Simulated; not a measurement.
# Be5Au (F-43m): relaxations under a series of pressures from a Python script

How does Be5Au (F-43m) give way under pressure? Aim: relaxations under a series of pressures, for Be5Au (F-43m), run from a script.

All numbers are computed with an electronic-structure code through its Python package. Level of theory: DFT PBEsol, plane waves, PAW.

### Step 1. Starting point

The structure is cubic, space group F-43m (No. 216). Conventional cell: a = 6.097 Å, b = 6.097 Å, c = 6.097 Å, α = 90.00°, β = 90.00°, γ = 90.00°. Be (site symmetry 3m) is surrounded by 9 Be at 2.16 to 2.53 Å and 3 Au at 2.53 Å. Around Be (site symmetry -43m) lie 12 Be at 2.53 Å and 4 Au at 2.64 Å. Around Au (site symmetry -43m) lie 16 Be at 2.53 to 2.64 Å.

No structure file is read: the coordinates are typed or built in the script.

### Step 2. Script

compress_be5au.py reads:

```python
"""Volume and enthalpy of Be5Au against pressure."""

import warnings

import dft as az
import numpy as np
import pandas as pd

def edges_and_angles(cell):
    cell = np.asarray(cell)
    a, b, c = np.linalg.norm(cell, axis=1)
    cosines = cell[1] @ cell[2] / (b * c), cell[0] @ cell[2] / (a * c), cell[0] @ cell[1] / (a * b)
    return (a, b, c, *np.degrees(np.arccos(cosines)))


def main() -> None:
    warnings.simplefilter("ignore", az.DeckWarning)

    lattice = az.Lattice.of(
        [0.0, 3.0485, 3.0485],
        [3.0485, 0.0, 3.0485],
        [3.0485, 3.0485, 0.0],
    )
    sites = [
        ("Be", [0.625, 0.625, 0.625]),
        ("Be", [0.125, 0.625, 0.625]),
        ("Be", [0.625, 0.625, 0.125]),
        ("Be", [0.625, 0.125, 0.625]),
        ("Be", [0.25, 0.25, 0.25]),
        ("Au", [0.0, 0.0, 0.0]),
    ]
    structure = az.Crystal(lattice=lattice)
    for symbol, position in sites:
        structure = structure.atom(symbol, position)

    calc = structure.calculation()
    calc = calc.functional("pbesol")
    calc = calc.basis(510)
    calc = calc.occupations(az.OccupationsMethod.FERMI_DIRAC, width=0.05)
    calc = calc.kpoints(length=20)

    # H = F + PV, with 1 GPa A^3 = 1/160.21766 eV
    rows = []
    for pressure in [-2, 0, 2, 5, 10]:
        result = calc.relax(cell=True, pressure=pressure).run(threads=1)
        cell = result.lattice.cell_ang
        n_atoms = len(result.lattice.sites)
        volume = abs(np.linalg.det(cell)) / n_atoms
        enthalpy = result.report["free_energy_ev"] / n_atoms + pressure * volume / 160.21766
        rows.append((pressure, volume, enthalpy, *edges_and_angles(cell)))
        print(f"{pressure} GPa done: {volume:.4f} A^3/atom")

    table = pd.DataFrame(rows, columns=["P_GPa", "V_A3_atom", "H_eV_atom", "a", "b", "c", "alpha", "beta", "gamma"])
    print(table.round(4).to_string(index=False))
    p, v = np.array([row[0] for row in rows], float), np.array([row[1] for row in rows])
    print("mean bulk modulus between rows (GPa):", np.round(-np.diff(p) / np.diff(np.log(v)), 1))


if __name__ == "__main__":
    main()
```

### Step 3. Launch

Command:

```sh
$ python compress_be5au.py
```

What it wrote:

```text
-2 GPa done: 9.4744 A^3/atom
0 GPa done: 9.3413 A^3/atom
2 GPa done: 9.2172 A^3/atom
5 GPa done: 9.0454 A^3/atom
10 GPa done: 8.7924 A^3/atom
 P_GPa  V_A3_atom  H_eV_atom      a      b      c  alpha  beta  gamma
    -2     9.4744 -2243.3818 4.3159 4.3159 4.3159   60.0  60.0   60.0
     0     9.3413 -2243.2643 4.2956 4.2956 4.2956   60.0  60.0   60.0
     2     9.2172 -2243.1485 4.2765 4.2765 4.2765   60.0  60.0   60.0
     5     9.0454 -2242.9775 4.2498 4.2498 4.2498   60.0  60.0   60.0
    10     8.7924 -2242.6993 4.2098 4.2098 4.2098   60.0  60.0   60.0
mean bulk modulus between rows (GPa): [141.4 149.6 159.4 176.3]
```

Run time: 45 s. Hardware: 1 thread of Intel Xeon Platinum 8259CL at 2.50GHz (Skylake/Cascade Lake), shared host; peak memory 0.51 GiB.

### Step 4. The engine's runs

One row for each of the 5 runs:

```csv
run,pressure asked (GPa),energy from run 2 (meV/atom),final volume (Å³/atom),pressure (GPa),SCF cycles in all,CPU time (s)
1,-2,0.83,9.47,-2.00,25,8.3
2,0,0.00,9.34,0.01,26,8.4
3,2,0.78,9.22,2.02,26,8.8
4,5,4.53,9.05,5.02,26,8.6
5,10,16.28,8.79,9.97,26,8.5
```

Energies are free energies F = E - TS of the smeared occupations. 

### Step 5. How the relaxation of run 1 went

Relaxation path:

```
step  E - E(step 1) (eV/cell)  largest force component (eV/Å)  pressure (GPa)  volume (Å³)
   1                   0.0000                          0.0470           -1.52        56.66
   2                   0.0013                          0.0177           -1.94        56.83
   3                   0.0014                          0.0000           -2.00        56.85
   4                   0.0014                          0.0000           -2.00        56.85
```

Step 1 is the start. Step 4 repeats the geometry before it on a plane-wave basis chosen anew for that cell, so its energy need not be comparable with the rows above.

Lengths and angles in the start's conventional setting:

«Before» is this run's own start.

|  | before | after | change |
| --- | --- | --- | --- |
| a (Å) | 6.097 | 6.104 | +0.1 % |
| b (Å) | 6.097 | 6.104 | +0.1 % |
| c (Å) | 6.097 | 6.104 | +0.1 % |
| volume (Å³/atom) | 9.44 | 9.47 | +0.3 % |
| shortest distance (Å) | 2.156 | 2.152 | -0.2 % |
| space group (0.01 Å) | F-43m | F-43m | same |

The run keeps the 24 symmetry operations of the start, so it could not have lowered the symmetry.

Under a set pressure the enthalpy E + pV is minimised, so E itself may rise.

### Step 6. Path of the relaxation of run 5

Relaxation path:

```csv
step,energy from step 1 (eV/cell),largest force component (eV/Å),pressure (GPa),volume (Å³)
1,0.0000,0.0470,-1.52,56.66
2,0.1008,0.0266,10.35,52.65
3,0.0940,0.0059,9.97,52.75
4,0.0941,0.0059,9.97,52.75
```

Step 1 is the start. Step 4 repeats the geometry before it on a plane-wave basis chosen anew for that cell, so its energy need not be comparable with the rows above.

Lengths and angles in the start's conventional setting:

«Before» is this run's own start.

|  | before | after | change |
| --- | --- | --- | --- |
| a (Å) | 6.097 | 5.954 | -2.4 % |
| b (Å) | 6.097 | 5.954 | -2.4 % |
| c (Å) | 6.097 | 5.954 | -2.4 % |
| volume (Å³/atom) | 9.44 | 8.79 | -6.9 % |
| shortest distance (Å) | 2.156 | 2.097 | -2.7 % |
| space group (0.01 Å) | F-43m | F-43m | same |

The run keeps the 24 symmetry operations of the start, so it could not have lowered the symmetry.

Under a set pressure the enthalpy E + pV is minimised, so E itself may rise.

### Step 7. Outcome

| quantity | value |
| --- | --- |
| bulk modulus between neighbouring pressures | 141.4 to 176.3 GPa |
| runs compared | 5 |
| range of energy | 16.28 meV/atom |

What this shows: The crystal stiffens as it is compressed. The volume falls from 9.47 Å³ an atom at -2 GPa to 8.79 at 10 GPa, by 7.2 %. Between -2 and 0 GPa, -V dP/dV is about 141 GPa, a mean over that step. In run 1, the volume grew by 0.3 % over 2 moves under the -2 GPa asked, and the space group stayed F-43m. In run 5, over 2 moves the cell shrank by 6.9 % in volume under the 10 GPa asked, and the space group stayed F-43m. What to keep in mind:
- At a fixed pressure a relaxation lowers the enthalpy F + PV, while F alone can rise.
- The mesh is modest for a metal, so energies can be off by several to tens of meV an atom and pressures by half a GPa or more; differences at equal mesh fare better.
- Edges and angles that the script prints are those of the cell as typed, here a primitive one.
- Spin-orbit coupling, which matters for elements this heavy, is left out.
- Symmetry holds the cell in this phase, so another phase that may be stable under pressure is not reached.
